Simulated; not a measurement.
# TiFCl3 (TiCl₃F): a spread of methods and bases

How do the results and run time of TiFCl3 (TiCl₃F) respond when the settings are drawn wide?

Computed with an electronic-structure code, Gaussian basis. Level: the settings change from run to run.

## 1. The relaxed structure

An earlier PBE-D4/def2-SVP relaxation fixed the geometry.

5 atoms, charge 0, spin multiplicity 1.

Atoms are counted from 1 here; the program's logs count them from 0.

Bond lengths: Ti1–F2 1.733 Å, Ti1–Cl3 2.178 Å, Ti1–Cl4 2.178 Å, Ti1–Cl5 2.178 Å. Angles: F2–Ti1–Cl3 109.1°, F2–Ti1–Cl4 109.1°, F2–Ti1–Cl5 109.1°, Cl3–Ti1–Cl4 109.9°, Cl3–Ti1–Cl5 109.9°, Cl4–Ti1–Cl5 109.9°.

As a file:

| atom | x (Å) | y (Å) | z (Å) |
| --- | --- | --- | --- |
| Ti1 | 0.00038 | -0.00065 | 0.08054 |
| F2 | 0.00848 | -0.01462 | 1.81360 |
| Cl3 | 2.05499 | 0.01010 | -0.64099 |
| Cl4 | -1.03621 | 1.78477 | -0.61219 |
| Cl5 | -1.02765 | -1.77961 | -0.64095 |

## 2. rPW86-PBE/def2-mTZVPP

Set apart from the defaults: unrestricted orbitals, a point charge of 2.00 e beside it, D3(BJ) with three-body dispersion, the search for lower states set to off.

in.yaml reads:

```yaml
crystal:
  periodic: [false, false, false]
  atoms:
    - {symbol: Ti, position_ang: [0.000385, -0.000649, 0.080538]}
    - {symbol: F, position_ang: [0.008478, -0.014619, 1.813604]}
    - {symbol: Cl, position_ang: [2.054989, 0.010104, -0.640994]}
    - {symbol: Cl, position_ang: [-1.036210, 1.784770, -0.612191]}
    - {symbol: Cl, position_ang: [-1.027652, -1.779615, -0.640946]}
basis:
  gaussian: {orbitals: def2-mTZVPP, point_charges: [{charge: 2.00, position_ang: [4.873, -0.493, -0.375]}]}
magnetization: {spin_polarized: true, initial_magnetization: 0}
hamiltonian: {xc: {name: rPW86-PBE}, dispersion: d3bjatm}
scf: {lower_state_search: off}
output: {forces: true}
```

The run is started by

```
$ dft run in.yaml --threads 4 --pin off --events-out ev --progress --plain --max-ram 3916MiB
```

Standard output:

```text
Functional definition: rPW86-PBE
  name "rPW86-PBE"
  cite "Murray, Lee & Langreth, J. Chem. Theory Comput. 5, 2754 (2009) doi:10.1021/ct900365q"
  cite "Perdew, Burke & Ernzerhof, Phys. Rev. Lett. 77, 3865 (1996) doi:10.1103/PhysRevLett.77.3865"
  parent pbe
  exchange = rpw86_x
  correlation = pbe_c
these checks for a lower state are left out or cut short: stability, starts, cluster_reference, orbital_swaps, neighbouring_geometries, increment
1280 factors; their error is unknown
mean field evaluation 1: about -63457.5104 eV, gradient 3.3e1 eV
mean field evaluation 2: about -63412.8842 eV, gradient 1.2e2 eV
mean field evaluation 4: about -63453.8199 eV, gradient 4.9e1 eV
mean field evaluation 8: about -63461.9462 eV, gradient 2.4e-2 eV
mean field -63461.94619506 eV, -2332.1835066165 hartree, gradient 9.2e-7 eV, S^2 0.000000; 0 other end points of the search recorded, 0 dependent functions left out
the calculation of the forces begins
reference -63461.94629957 eV, -2332.1835104570 hartree; 41, 41 occupied and 97, 97 virtual orbitals, 1280 factors
Total energy: -63462.13053508 eV, -2332.1902809871 hartree
Atom 0 at     0.000385    -0.000649     0.080538 Å, force    -3.058327     0.063709     0.114222 eV/Å
Atom 1 at     0.008478    -0.014619     1.813604 Å, force     0.133502    -0.024795     0.717000 eV/Å
Atom 2 at     2.054989     0.010104    -0.640994 Å, force     4.798677    -0.381732    -0.678004 eV/Å
Atom 3 at    -1.036210     1.784770    -0.612191 Å, force     0.170063    -0.175826     0.027006 eV/Å
Atom 4 at    -1.027652    -1.779615    -0.640946 Å, force     0.133042     0.124798     0.027074 eV/Å
Dipole moment:    -1.479603     0.114228     0.036137 e Å
Checks for a lower state left out: stability, starts, cluster_reference, orbital_swaps, neighbouring_geometries, increment
```

Run time: 4.7 s. Hardware: 4 threads of Arm Neoverse V2, shared host.

Largest force 4.861 eV/Å, dipole 7.13 D, ⟨S²⟩ 0.000.

## 3. wB97M-V/def2-mTZVP

This run has charge -1, multiplicity 2, restricted open-shell orbitals.

in.yaml reads:

```yaml
crystal:
  periodic: [false, false, false]
  atoms:
    - {symbol: Ti, position_ang: [0.000385, -0.000649, 0.080538]}
    - {symbol: F, position_ang: [0.008478, -0.014619, 1.813604]}
    - {symbol: Cl, position_ang: [2.054989, 0.010104, -0.640994]}
    - {symbol: Cl, position_ang: [-1.036210, 1.784770, -0.612191]}
    - {symbol: Cl, position_ang: [-1.027652, -1.779615, -0.640946]}
basis:
  gaussian: {orbitals: def2-mTZVP}
total_charge: -1
magnetization: {spin_polarized: false, initial_magnetization: 1}
hamiltonian: {xc: {name: wB97M-V}}
scf: {omitted_lower_state_checks: [starts]}
```

Launched as before.

Standard output, cut to the lines that bear on the results:

```text
Functional definition: wB97M-V
  name "wB97M-V"
  cite "Mardirossian & Head-Gordon, J. Chem. Phys. 144, 214110 (2016) doi:10.1063/1.4952647"
  cite "Becke, J. Chem. Phys. 107, 8554 (1997) doi:10.1063/1.475007"
  cite "Vydrov & Van Voorhis, J. Chem. Phys. 133, 244103 (2010) doi:10.1063/1.3521275"
  # Of w^i u^j: cxij and so on, Table III.
[...]
  gx(w, u) = 1 - cx + cx01*u + cx10*w
  gss(w, u) = css00 + css04*u^4 + css10*w + css20*w^2 + css43*w^4*u^3
  gos(w, u) = cos00 + cos10*w + (cos20 + cos21*u)*w^2 + (cos60 + cos61*u)*w^6
[...]
      + integral(e_c_pw_mod_opposite_spin*gos(b97_w_opposite, b97_u_opposite)) + vv10(b, c)
[...]
1040 factors; integrals over basis functions are off by at most 5.8e-4 eV
250 factors; integrals over basis functions are off by at most 4.1e-6 eV
[...]
mean field -63407.67210052 eV, -2330.1889704303 hartree, gradient 2.4e-6 eV, S^2 0.750000; 0 other end points of the search recorded, 0 dependent functions left out
reference -63407.67215447 eV, -2330.1889724128 hartree; 42, 41 occupied and 76, 77 virtual orbitals, 1040 factors
Total energy: -63407.67215447 eV, -2330.1889724128 hartree
Checks for a lower state left out: starts
```

Run time: 41 s. Hardware: 4 threads of Arm Neoverse V2, shared host; peak memory 0.71 GiB.

## 4. r2SCANh/def2-SVPD

This run has relativity set to none.

in.yaml: that of step 3 with these lines changed.

```diff
@@ -9,6 +9,5 @@
 basis:
-  gaussian: {orbitals: def2-mTZVP}
-total_charge: -1
-magnetization: {spin_polarized: false, initial_magnetization: 1}
-hamiltonian: {xc: {name: wB97M-V}}
+  gaussian: {orbitals: def2-SVPD}
+hamiltonian: {xc: {name: r2SCANh}, pseudopotentials: {relativity: none}}
 scf: {omitted_lower_state_checks: [starts]}
+output: {forces: true}
```

Same command.

Standard output, cut to the lines that bear on the results:

```text
Functional definition: r2SCANh
  name "r2SCANh"
  cite "Bursch, Neugebauer, Ehlert & Grimme, J. Chem. Phys. 156, 134105 (2022) doi:10.1063/5.0086040"
  cite "Furness, Kaplan, Ning, Perdew & Sun, J. Phys. Chem. Lett. 11, 8208 (2020) doi:10.1021/acs.jpclett.0c02405"
  cite "Furness, Kaplan, Ning, Perdew & Sun, J. Phys. Chem. Lett. 11, 9248 (2020) doi:10.1021/acs.jpclett.0c03077"
  parent r2scan
[...]
1314 factors; integrals over basis functions are off by at most 8.3e-4 eV
[...]
mean field -63387.14263258 eV, -2329.4345263990 hartree, gradient 4.1e-5 eV, S^2 0.000000; 0 other end points of the search recorded, 0 dependent functions left out
[...]
reference -63387.14265005 eV, -2329.4345270410 hartree; 41, 41 occupied and 97, 97 virtual orbitals, 1314 factors
Total energy: -63387.14265005 eV, -2329.4345270410 hartree
Atom 0 at     0.000385    -0.000649     0.080538 Å, force    -0.001224     0.000526    -0.066208 eV/Å
Atom 1 at     0.008478    -0.014619     1.813604 Å, force    -0.000220     0.000309    -0.036991 eV/Å
Atom 2 at     2.054989     0.010104    -0.640994 Å, force    -0.104734    -0.000530     0.034643 eV/Å
Atom 3 at    -1.036210     1.784770    -0.612191 Å, force     0.053309    -0.090605     0.033555 eV/Å
Atom 4 at    -1.027652    -1.779615    -0.640946 Å, force     0.052870     0.090300     0.035001 eV/Å
Dipole moment:    -0.000228     0.000391    -0.048471 e Å
Checks for a lower state left out: starts
```

Run time: 6 s. Hardware: 4 threads of Arm Neoverse V2, shared host.

Largest force 0.110 eV/Å, dipole 0.23 D.

## 5. BHLYP/def2-SVPD

Set apart from the defaults: a grid of angular degree 23, a point charge of 2.00 e beside it, D3(BJ) with three-body dispersion, relativity set to scalar.

in.yaml: that of step 4 with these lines changed.

```diff
@@ -9,4 +9,4 @@
 basis:
-  gaussian: {orbitals: def2-SVPD}
-hamiltonian: {xc: {name: r2SCANh}, pseudopotentials: {relativity: none}}
+  gaussian: {orbitals: def2-SVPD, final_grid: {core_spheres: 8, valence_spheres: 7, degree: 23}, point_charges: [{charge: 2.00, position_ang: [4.734, -0.890, 0.813]}]}
+hamiltonian: {xc: {name: BHLYP}, dispersion: d3bjatm, pseudopotentials: {relativity: scalar}}
 scf: {omitted_lower_state_checks: [starts]}
```

Same command.

Standard output, cut to the lines that bear on the results:

```text
Functional definition: BHLYP
  name "BHLYP"
  cite "Becke, J. Chem. Phys. 98, 1372 (1993) doi:10.1063/1.464304"
  cite "Becke, Phys. Rev. A 38, 3098 (1988) doi:10.1103/PhysRevA.38.3098"
  cite "Lee, Yang & Parr, Phys. Rev. B 37, 785 (1988) doi:10.1103/PhysRevB.37.785"
[...]
1314 factors; integrals over basis functions are off by at most 8.3e-4 eV
[...]
mean field -63595.23542384 eV, -2337.0817954272 hartree, gradient 7.4e-5 eV, S^2 0.000000; 0 other end points of the search recorded, 0 dependent functions left out
[...]
reference -63595.23561654 eV, -2337.0818025090 hartree; 41, 41 occupied and 97, 97 virtual orbitals, 1314 factors
Total energy: -63595.56565687 eV, -2337.0939312673 hartree
Relativity: scalar
Atom 0 at     0.000385    -0.000649     0.080538 Å, force    -3.691115     0.133736     0.894222 eV/Å
Atom 1 at     0.008478    -0.014619     1.813604 Å, force     0.315217    -0.062832    -0.856079 eV/Å
Atom 2 at     2.054989     0.010104    -0.640994 Å, force     3.720856    -0.522153     0.182824 eV/Å
Atom 3 at    -1.036210     1.784770    -0.612191 Å, force     0.732388    -1.016984     0.307051 eV/Å
Atom 4 at    -1.027652    -1.779615    -0.640946 Å, force     0.642240     0.902676     0.333176 eV/Å
Dipole moment:    -1.411641     0.249759    -0.363204 e Å
Checks for a lower state left out: starts
```

It took 2.6 s on 4 threads of Arm Neoverse V2, shared host.

Largest force 3.800 eV/Å, dipole 7.10 D.

## 6. All runs side by side

| level | charge | multiplicity | geometry | functions | energy (eV) | time |
| --- | --- | --- | --- | --- | --- | --- |
| rPW86-PBE/def2-mTZVPP | 0 | 1 | relaxed, point charge | 138 | -63462.131 | 4.7 s |
| wB97M-V/def2-mTZVP | -1 | 2 | relaxed | 118 | -63407.672 | 41 s |
| r2SCANh/def2-SVPD | 0 | 1 | relaxed | 138 | -63387.143 | 6 s |
| BHLYP/def2-SVPD | 0 | 1 | relaxed, point charge | 138 | -63595.566 | 2.6 s |

## 7. Outcome

| quantity | value |
| --- | --- |
| runs | 4 |
| quickest | BHLYP/def2-SVPD, 2.6 s |
| slowest | wB97M-V/def2-mTZVP, 41 s |

In words: The jobs differ in tasks and options as well as level. At the PBE-D4/def2-SVP geometry and in the same state, the sound runs without point charges leave forces up to 0.11 eV/Å (r2SCANh/def2-SVPD).
